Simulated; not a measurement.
# Cs2NaSbI6: normal modes

This session takes Cs2NaSbI6 and sets out to relax the cell and compute the harmonic modes.

Method: DFT PBEsol, scalar-relativistic, plane waves, PAW.

**1. Starting point**

Symmetry: Fm-3m, No. 225, cubic system. The conventional cell has a = 12.404 Å, b = 12.404 Å, c = 12.404 Å, α = 90.00°, β = 90.00°, γ = 90.00°. Cs (site symmetry -43m) has 12 I at 4.39 Å as nearest neighbours. Around Na (site symmetry m-3m) lie 6 I at 3.17 Å. Around Sb (site symmetry m-3m) lie 6 I at 3.03 Å. Around I (site symmetry 4mm) lie 1 Sb at 3.03 Å and 1 Na at 3.17 Å and 4 Cs at 4.39 Å.

Coordinates:

```
CELL_PARAMETERS angstrom
0.00000 6.20207 6.20207
6.20207 0.00000 6.20207
6.20207 6.20207 0.00000
ATOMIC_POSITIONS crystal
Cs 0.75000 0.75000 0.75000
Cs 0.25000 0.25000 0.25000
Na 0.50000 0.50000 0.50000
Sb 0.00000 0.00000 0.00000
I 0.75562 0.24438 0.24438
I 0.24438 0.24438 0.75562
I 0.24438 0.75562 0.75562
I 0.24438 0.75562 0.24438
I 0.75562 0.24438 0.75562
I 0.75562 0.75562 0.24438
```

The structure comes from the Materials Project (structure only).

**2. A first look at the start**

File input.yaml:

```yaml
crystal:
  lattice:
    - [0.0, 6.202072, 6.202072]
    - [6.202072, 0.0, 6.202072]
    - [6.202072, 6.202072, 0.0]
  atoms:
    - { symbol: Cs, position: [0.75, 0.75, 0.75] }
    - { symbol: Cs, position: [0.25, 0.25, 0.25] }
    - { symbol: Na, position: [0.5, 0.5, 0.5] }
    - { symbol: Sb, position: [0.0, 0.0, 0.0] }
    - { symbol: I, position: [0.755624, 0.244376, 0.244376] }
    - { symbol: I, position: [0.244376, 0.244376, 0.755624] }
    - { symbol: I, position: [0.244376, 0.755624, 0.755624] }
    - { symbol: I, position: [0.244376, 0.755624, 0.244376] }
    - { symbol: I, position: [0.755624, 0.244376, 0.755624] }
    - { symbol: I, position: [0.755624, 0.755624, 0.244376] }
basis:
  ecutwfc: 420
kpoints:
  mp_grid: { grid: [4, 4, 4] }
hamiltonian:
  xc: pbesol
scf:
  occupations: { method: gaussian, width: 0.1 }
output:
  forces: true
  stress: true
  eigenvalues: true
```

Launch:

```sh
dft run input.yaml --threads 2 --pin off --max-ram 5120MiB --backend cpu --events-out ev --progress --plain --runs-dir out
```

Standard output, cut to the lines that bear on the results:

```text
Warning: RAYON_NUM_THREADS=2 ignored (pool sized by the plan → 2); use --threads N
[...]
Pseudopotentials: kind: paw
Pseudopotential: Cs, paw, valence charge 9, recommended cutoff 420 eV (normal), Cs.paw
Pseudopotential: Na, paw, valence charge 9, recommended cutoff 420 eV (normal), Na.paw
Pseudopotential: Sb, paw, valence charge 15, recommended cutoff 420 eV (normal), Sb.paw
Pseudopotential: I, paw, valence charge 17, recommended cutoff 420 eV (normal), I.paw
Functional definition: PBEsol
[...]
Crystal: 10 atoms, lattice volume = 477.134 Å³
Basis set: ecut = 420 eV, 9377 PW (Γ), exchange–correlation on 120×120×120 points (8 copies of the dense FFT grid, shifted against one another)
Bands: 87, of which v1, the nominal top of the filled ones, is band 72 counted from 1 (71 counted from 0)
Symmetry: 48 space group operations
Space group: Fm-3m (ITA 225), of the structure as read, at distance tolerance 7.8e-5 Å
k-points: 8 of 64
[...]
SCF iter   1: F=—  HF=-63659.214942 eV  |F-HF|=—  |Δ(HF+E_count)|=         —  Δρ=1.63e-3  dr2=1.75e-2  ethr=1.77e-3  ⟨swp⟩=11.8  Hψ=3489  notcnv=0  defer=11
[...]
SCF iter   7: F=-63659.204232 eV  HF=-63659.204232 eV  |F-HF|=5.83e-8  |Δ(HF+E_count)|=   4.80e-7  Δρ=3.44e-6  dr2=9.28e-8  ethr=6.94e-11  ⟨swp⟩=12.6  Hψ=3620  notcnv=0
[...]
SCF converged after 7 iterations
Free energy (F): -63659.204232 eV
[...]
E sigma→0 (E₀):  -63659.204232 eV
Fermi energy:    4.045977 eV
[...]
--- Forces (eV/Å), atoms counted from 1 ---
  atom   1  Cs    -0.00000000    -0.00000000     0.00000000
  atom   2  Cs    -0.00000000     0.00000000     0.00000000
  atom   3  Na     0.00000000    -0.00000000    -0.00000000
  atom   4  Sb     0.00000000     0.00000000    -0.00000000
  atom   5  I     -0.12233009    -0.00000000     0.00000000
  atom   6  I      0.00000000    -0.00000000    -0.12233009
  atom   7  I      0.12233009     0.00000000     0.00000000
  atom   8  I      0.00000000    -0.12233009    -0.00000000
[...]
--- Stress (GPa, compression-positive) ---
       -0.981040      -0.000000       0.000000
        0.000000      -0.981040       0.000000
        0.000000       0.000000      -0.981040
  P = ⅓ Tr σ = -0.9810 GPa (-9.810 kbar)
--- Band table (eV; the first three rows and the last of 8) ---
[...]
```

Wall time 24 s (2 threads of Intel Xeon at 2.50GHz (Skylake/Cascade Lake), shared host); peak memory 1 GiB.

The probe gives pressure -1.0 GPa, largest force 0.12 eV/Å, gap on this mesh 1.86 eV.

**3. Relaxing cell and atoms**

Edit input.yaml of step 2 so:

```diff
@@ -23,3 +23,3 @@
 scf:
-  occupations: { method: gaussian, width: 0.1 }
+  occupations: { method: gaussian, width: 0.02 }
 output:
@@ -28 +28,10 @@
   eigenvalues: true
+  write_density: true
+  write_potential: true
+  elf: true
+  volumetric_format: npy
+relax:
+  adjacent_minimum: "off"
+  f_tol: 0.005
+  max_steps: 80
+  cell: { stress_tol: 0.05 }
```

Launch:

```sh
dft run input.yaml --threads 2 --pin off --max-ram 5120MiB --backend cpu --events-out ev --progress --plain --runs-dir out
```

Standard output:

```text
Warning: RAYON_NUM_THREADS=2 ignored (pool sized by the plan → 2); use --threads N
Engine: dft, x86_64-unknown-linux-gnu
[... 6 set-up lines as earlier in the session ...]
  exchange = pbesol_x
  correlation = pbesol_c
Crystal: 10 atoms, lattice volume = 477.134 Å³
Basis set: ecut = 420 eV, 9377 PW (Γ), exchange–correlation on 120×120×120 points (8 copies of the dense FFT grid, shifted against one another)
Bands: 87, of which v1, the nominal top of the filled ones, is band 72 counted from 1 (71 counted from 0)
[... 2 set-up lines as earlier in the session ...]
k-points: 8 of 64
Non-local potential: Cs, projectors of the file, l = 0: 3, l = 1: 2, l = 2: 2, l = 3: 2
Non-local potential: Na, projectors of the file, l = 0: 3, l = 1: 2, l = 2: 1
Non-local potential: Sb, projectors of the file, l = 0: 2, l = 1: 2, l = 2: 2, l = 3: 2
Non-local potential: I, projectors of the file, l = 0: 2, l = 1: 2, l = 2: 2, l = 3: 2
PAW form: soft (Blöchl's): semilocal exchange-correlation on the pseudo side does not see the compensation charge
PAW frozen core: Cs, regenerated for the run's functional, and the local potential with it (the file was generated under x = pbe(κ = 0.804, μ = 0.2195149727645171), c = pbe(β = 0.06672455060314922))
PAW frozen core: Na, regenerated for the run's functional, and the local potential with it (the file was generated under x = pbe(κ = 0.804, μ = 0.2195149727645171), c = pbe(β = 0.06672455060314922))
PAW frozen core: Sb, regenerated for the run's functional, and the local potential with it (the file was generated under x = pbe(κ = 0.804, μ = 0.2195149727645171), c = pbe(β = 0.06672455060314922))
PAW frozen core: I, regenerated for the run's functional, and the local potential with it (the file was generated under x = pbe(κ = 0.804, μ = 0.2195149727645171), c = pbe(β = 0.06672455060314922))
PAW one-centre angular grid: Cs, 194 points (default); XC on 64 Gauss nodes
PAW one-centre angular grid: Na, 110 points (default); XC on 64 Gauss nodes
PAW one-centre angular grid: Sb, 590 points (default); XC on 64 Gauss nodes
PAW one-centre angular grid: I, 590 points (default); XC on 64 Gauss nodes
Initial density: superposition of atomic densities (neutral atoms: chi_scale 0, normalization atom), corrected by the library's trained network
Initial wavefunctions: pseudopotential atomic-orbital guess
Functional: x = pbesol(κ = 0.804, μ = 0.12345679012345678), c = pbesol(β = 0.046)
SCF iter   1: F=—  HF=-63659.213494 eV  |F-HF|=—  |Δ(HF+E_count)|=         —  Δρ=1.63e-3  dr2=1.71e-2  ethr=1.77e-3  ⟨swp⟩=9.4  Hψ=3175  notcnv=0  defer=11
preconditioner: auto → Resta (q_TF=auto, 2.234 Å⁻¹)  ε∞=2.9  [insulator: Δε(μ)=1.831 eV  Ē_g=9.755 eV  σ=0.020 eV  W_gap=1.00  n_scr=88 (ndim 8)  ℏωp=13.4 eV  f_vac=0.136  D(μ)=0.00/eV (n_scr^D=0)  ε∞_Penn≈2.9]
SCF iter   2: F=—  HF=-63659.203669 eV  |F-HF|=—  |Δ(HF+E_count)|=   9.83e-3  Δρ=1.02e-3  dr2=4.52e-3  ethr=1.19e-5  ⟨swp⟩=3.0  Hψ=1436  notcnv=0  defer=85
SCF iter   3: F=—  HF=-63659.204357 eV  |F-HF|=—  |Δ(HF+E_count)|=   6.88e-4  Δρ=3.60e-4  dr2=5.13e-4  ethr=3.14e-6  ⟨swp⟩=2.0  Hψ=1215  notcnv=0  defer=85
SCF iter   4: F=—  HF=-63659.204026 eV  |F-HF|=—  |Δ(HF+E_count)|=   3.32e-4  Δρ=1.17e-4  dr2=9.19e-5  ethr=3.56e-7  ⟨swp⟩=2.0  Hψ=1179  notcnv=0  defer=85
SCF iter   5: F=—  HF=-63659.204231 eV  |F-HF|=—  |Δ(HF+E_count)|=   2.05e-4  Δρ=2.88e-5  dr2=1.05e-5  ethr=6.38e-8  ⟨swp⟩=2.0  Hψ=1179  notcnv=0  defer=85
SCF iter   6: F=—  HF=-63659.204232 eV  |F-HF|=—  |Δ(HF+E_count)|=   9.41e-7  Δρ=1.33e-5  dr2=1.82e-6  ethr=7.29e-9  ⟨swp⟩=2.0  Hψ=1179  notcnv=0  defer=85
SCF iter   7: F=—  HF=-63659.204232 eV  |F-HF|=—  |Δ(HF+E_count)|=   1.35e-7  Δρ=3.56e-6  dr2=1.03e-7  ethr=1.27e-9  ⟨swp⟩=2.4  Hψ=1151  notcnv=0  defer=85
SCF iter   8: F=-63659.204232 eV  HF=-63659.204232 eV  |F-HF|=1.24e-10  |Δ(HF+E_count)|=   8.40e-8  Δρ=1.31e-6  dr2=8.94e-9  ethr=6.94e-11  ⟨swp⟩=20.5  Hψ=6218  notcnv=0
SCF 1 converged in 8 iterations: F = -63659.204232 eV  dr2 = 8.94e-9
relax step   1: F+E_penalty+E_count = -63659.20423221 eV  Δ(F+E_penalty+E_count) = +0.000e0 eV  max|allowed force component| = 1.224e-1 eV/Å  Δτ_max = 0.0000 Å  P = -0.981 GPa  Ω = 477.134 Å³  (8 SCF iters, dr2 threshold 1.00e-7 eV, accepted)
[... 13 lines left out ...]
relax step   2: F+E_penalty+E_count = -63659.26982199 eV  Δ(F+E_penalty+E_count) = -6.559e-2 eV  max|allowed force component| = 7.624e-2 eV/Å  Δτ_max = 0.0144 Å  P = -0.470 GPa  Ω = 463.553 Å³  energy of the carried Pulay correction = +1.131e-3 eV  (6 SCF iters, dr2 threshold 1.00e-6 eV, accepted)
[... 11 lines left out ...]
relax step   3: F+E_penalty+E_count = -63659.31323325 eV  Δ(F+E_penalty+E_count) = -4.341e-2 eV  max|allowed force component| = 1.776e-2 eV/Å  Δτ_max = 0.0363 Å  P = +0.067 GPa  Ω = 440.917 Å³  energy of the carried Pulay correction = +3.092e-3 eV  (6 SCF iters, dr2 threshold 5.53e-7 eV, accepted)
[... 11 lines left out ...]
relax step   4: F+E_penalty+E_count = -63659.31342782 eV  Δ(F+E_penalty+E_count) = -1.946e-4 eV  max|allowed force component| = 1.749e-3 eV/Å  Δτ_max = 0.0007 Å  P = -0.008 GPa  Ω = 442.594 Å³  energy of the carried Pulay correction = +2.943e-3 eV  (6 SCF iters, dr2 threshold 1.97e-8 eV, accepted)
[... 11 lines left out ...]
relax step   5: F+E_penalty+E_count = -63659.31024630 eV  Δ(F+E_penalty+E_count) = +3.182e-3 eV  max|allowed force component| = 1.615e-3 eV/Å  Δτ_max = 0.0000 Å  P = -0.007 GPa  Ω = 442.594 Å³  stress off target by 6.53e-3 GPa  SCF on the basis re-selected at this cell (its energy is not comparable with the rows above)  (6 SCF iters)
basis re-selected at this cell: Δ(F+E_penalty+E_count) = +3.182e-3 eV, ΔP = +0.001 GPa vs the last step (what re-selecting the basis moved, of the pressure what is left beyond the Pulay correction that the steps carried, after the strain that the cell walked since its last selection, with what the two solves' SCF thresholds leave and, on support functions, any second-order correction that the steps lacked; it is no measure of the basis error at this ecutwfc). This SCF's stress stands 6.53e-3 GPa from its target on what of the cell is left free (relax.cell.stress_tol is 5.00e-2 GPa) and its largest allowed force component is 1.62e-3 eV/Å (relax.f_tol is 5.00e-3 eV/Å): within both
SCF converged after 6 iterations
Free energy (F): -63659.310246 eV
Harris-Foulkes:  -63659.310246 eV  (|F-HF|=1.46e-11)
Internal energy: -63659.310246 eV  (E = F + TS)
E sigma→0 (E₀):  -63659.310246 eV
Fermi energy:    4.833322 eV
--- Per-component energies (eV) ---
  E_band       = -2957.802418
  E_kinetic    = 1746.929825
  E_local      = -18043.189624  (includes V_loc(G=0)·N_el)
  E_nonlocal   = 8.961372
  E_hartree    = 8787.108267
  E_xc         = -1283.665947
  E_vxc        = -1168.095299  (∫ρ·V_xc dr)
  E_paw        = -43138.449271  (= ΣΔE_a)
  E_vpaw       = -3076.625159  (= ΣTr[D̂ρ^β])
  E_aug_tail   = 0.000058  (compensation charges beyond the density's cutoff)
  E_ewald      = -11740.152649
  E_core_change = 3.147723  (= ΣΔE_core)
  E_smearing   = -0.000000  (= −TS)
  E_closure    = 0.000000  (closes the sum)
  Σ components = -63659.310246   (vs F -63659.310246, Δ=0.00e0)
--- Forces (eV/Å), atoms counted from 1 ---
  atom   1  Cs    -0.00000000    -0.00000000    -0.00000000
  atom   2  Cs     0.00000000     0.00000000     0.00000000
  atom   3  Na     0.00000000    -0.00000000    -0.00000000
  atom   4  Sb     0.00000000    -0.00000000    -0.00000000
  atom   5  I     -0.00161522     0.00000000     0.00000000
  atom   6  I      0.00000000    -0.00000000    -0.00161522
  atom   7  I      0.00161522     0.00000000     0.00000000
  atom   8  I      0.00000000    -0.00161522     0.00000000
  atom   9  I     -0.00000000     0.00161522    -0.00000000
  atom  10  I     -0.00000000     0.00000000     0.00161522
  max |Σ_I F_I| component: 3.69e-18 eV/Å
--- Stress (GPa, compression-positive) ---
       -0.006531      -0.000000      -0.000000
       -0.000000      -0.006531       0.000000
       -0.000000       0.000000      -0.006531
  P = ⅓ Tr σ = -0.0065 GPa (-0.065 kbar)
--- Band table (eV; the first three rows and the last of 8) ---
  k-point 0: bands = ["-46.8365", "-39.7773", "-39.7770", "-39.7770", "-39.7770", "-39.7769", "-39.7769", "-39.7349", "-39.7349", "-39.7349", "-39.7345", "-39.7345", "-39.7345", "-39.7344", "-39.7344", "-39.7344", "-39.7341", "-39.7341", "-39.7341", "-39.6254", "-39.6253", "-39.6253", "-39.6253", "-39.6252", "-39.6252", "-39.6246", "-39.6246", "-39.6244", "-39.6244", "-39.6244", "-39.6242", "-24.9796", "-24.9796", "-24.9726", "-24.9726", "-24.9726", "-18.9268", "-18.9268", "-18.9268", "-16.6901", "-16.6882", "-8.2391", "-7.4595", "-7.4595", "-7.4595", "-7.2165", "-7.2165", "-4.4567", "-3.5105", "-3.5105", "-3.5105", "-3.4792", "-3.4792", "-3.4792", "0.4670", "0.4670", "0.4670", "1.9899", "1.9899", "1.9899", "2.5620", "2.8982", "2.8982", "3.0725", "3.0725", "3.0725", "3.2637", "3.2637", "3.2637", "3.7733", "3.7733", "3.7733", "6.3975", "6.3975", "6.3975", "7.6130", "8.3921", "8.4201", "8.4201", "8.7585", "8.7585", "8.7585", "9.3729", "9.3729", "9.3729", "10.5650", "10.7557"]
[... 3 lines left out ...]
--- Relaxed structure (4 steps of the walk, 4 accepted, 1 SCFs on fresh bases) ---
  F+E_penalty+E_count = -63659.31024630 eV   max|allowed force component| = 1.615e-3 eV/Å   (the final SCF, on the basis selected at the relaxed cell)
  cell:  # Å, volume = 442.5941 Å³
    - [6.815060093997851e-34, 6.048651024604283, 6.048651024604283]
    - [6.048651024604283, 1.3228063488525034e-33, 6.048651024604283]
    - [6.048651024604283, 6.048651024604283, -1.3574389556385912e-34]
  atoms:
    - { symbol: Cs, position: [0.75, 0.75, 0.75] }
    - { symbol: Cs, position: [0.25, 0.25, 0.25] }
    - { symbol: Na, position: [0.5, 0.5, 0.5] }
    - { symbol: Sb, position: [1.442206398604435e-19, 2.5610089381278784e-19, -1.7219070334852957e-19] }
    - { symbol: I, position: [0.7538000676372552, 0.2461999323627448, 0.24619993236274484] }
    - { symbol: I, position: [0.2461999323627448, 0.2461999323627448, 0.7538000676372552] }
    - { symbol: I, position: [0.24619993236274473, 0.7538000676372553, 0.7538000676372554] }
    - { symbol: I, position: [0.2461999323627448, 0.7538000676372552, 0.24619993236274484] }
    - { symbol: I, position: [0.7538000676372553, 0.24619993236274473, 0.7538000676372554] }
    - { symbol: I, position: [0.7538000676372553, 0.7538000676372553, 0.24619993236274473] }
```

Wall time 3 min (2 threads of Intel Xeon at 2.50GHz (Skylake/Cascade Lake), shared host); peak memory 1.1 GiB.

Step by step:

```csv
step,E - E(step 1) (eV/cell),largest force component (eV/Å),pressure (GPa),volume (Å³)
1,0.0000,0.1224,-0.98,477.13
2,-0.0656,0.0762,-0.47,463.55
3,-0.1090,0.0178,0.07,440.92
4,-0.1092,0.0017,-0.01,442.59
5,-0.1060,0.0016,-0.01,442.59
```

Step 1 is the start. Step 5 repeats the geometry before it on a plane-wave basis chosen anew for that cell, so its energy need not be comparable with the rows above.

Lengths and angles in the start's conventional setting:

|  | before | after | change |
| --- | --- | --- | --- |
| a (Å) | 12.404 | 12.097 | -2.5 % |
| b (Å) | 12.404 | 12.097 | -2.5 % |
| c (Å) | 12.404 | 12.097 | -2.5 % |
| volume (Å³/atom) | 47.71 | 44.26 | -7.2 % |
| shortest distance (Å) | 3.031 | 2.978 | -1.7 % |
| space group (0.01 Å) | Fm-3m | Fm-3m | same |

Forces and stress were held to the start's 48 operations: a distortion of lower symmetry was not tested.

Axes a, b and c in the maps are those of this run's conventional cell (a, b, c = 12.097, 12.097, 12.097 Å).

Density in a lattice plane of the grid's cell (edges 12.10 and 12.10 Å, at 0.000 of the third edge), which holds Na and Sb and I.

Ten even steps from ' ' (0.00 e/Å³) to '@' (22.98 e/Å³):
```
..          ..                      ..          
                                                
                                                
::                      ..                      
%%--                  --%%--                  --
..                      ::                      
                                                
                                                
            ..          ..          ..          
@@::      ::%%--      ::@@::      --%%::      ::
            ..          ..          ..          
                                                
                                                
..                      ::                      
%%--                  --%%--                  --
::                      ..                      
                                                
                                                
..          ..                      ..          
@@::      --%%::      ::@@::      ::%%--      ::
```
Columns run along the first of these edges and rows up along the second, over one cell in 24 and 20 even steps from the bottom left corner. Atoms in the plane (fractional): Na at (0.00, 0.50), Na at (0.50, 0.00), Sb at (0.00, 0.00), Sb at (0.50, 0.50), I at (0.25, 0.00), I at (0.75, 0.50), I at (0.00, 0.25), I at (0.50, 0.75), I at (0.25, 0.50), I at (0.75, 0.00), I at (0.00, 0.75), I at (0.50, 0.25).

ELF in the same plane.

Ten even steps from ' ' (0.00) to '@' (0.78):
```
::====++%%##++##@@++  ==%%==  ++@@##++##%%++====
++==::..##@@@@@@##..          ..##@@@@@@##..::==
%%%%**..  ==##==  ..##@@@@@@##..  ==##==  ..**%%
==##@@##..      ..##@@##**##@@##..      ..##@@##
%%==%%@@--      --@@%%==%%==%%@@--      --@@%%==
**##@@##..      ..##@@##==##@@##..      ..##@@##
@@@@##..  ==##==  ..**%%%%%%**..  ==##==  ..##@@
      ..##@@@@@@##..::==++==::..##@@@@@@##..    
%%==  ++@@##++##%%++====::====++%%##++##@@++  ==
::##  **%%++%%--##**==..  ..==**##--%%++%%**  ##
%%==  ++@@##++##%%++====::====++%%##++##@@++  ==
      ..##@@@@@@##..::==++==::..##@@@@@@##..    
@@@@##..  ==##==  ..**%%%%%%**..  ==##==  ..##@@
**##@@##..      ..##@@##==##@@##..      ..##@@##
%%==%%@@--      --@@%%==%%==%%@@--      --@@%%==
==##@@##..      ..##@@##**##@@##..      ..##@@##
%%%%**..  ==##==  ..##@@@@@@##..  ==##==  ..**%%
++==::..##@@@@@@##..          ..##@@@@@@##..::==
::====++%%##++##@@++  ==%%==  ++@@##++##%%++====
  ..==**##--%%++%%**  ##::##  **%%++%%--##**==..
```
Columns run along the first of these edges and rows up along the second, over one cell in 24 and 20 even steps from the bottom left corner. Atoms in the plane (fractional): Na at (0.00, 0.50), Na at (0.50, 0.00), Sb at (0.00, 0.00), Sb at (0.50, 0.50), I at (0.25, 0.00), I at (0.75, 0.50), I at (0.00, 0.25), I at (0.50, 0.75), I at (0.25, 0.50), I at (0.75, 0.00), I at (0.00, 0.75), I at (0.50, 0.25).

Both are smooth fields of the valence electrons: close to the nuclei they are not physical.

The highest ELF values outside the cores: 0.81 beside I, off the lines to its neighbours, 1.4 Å from I.

[end of part 1 of 2]
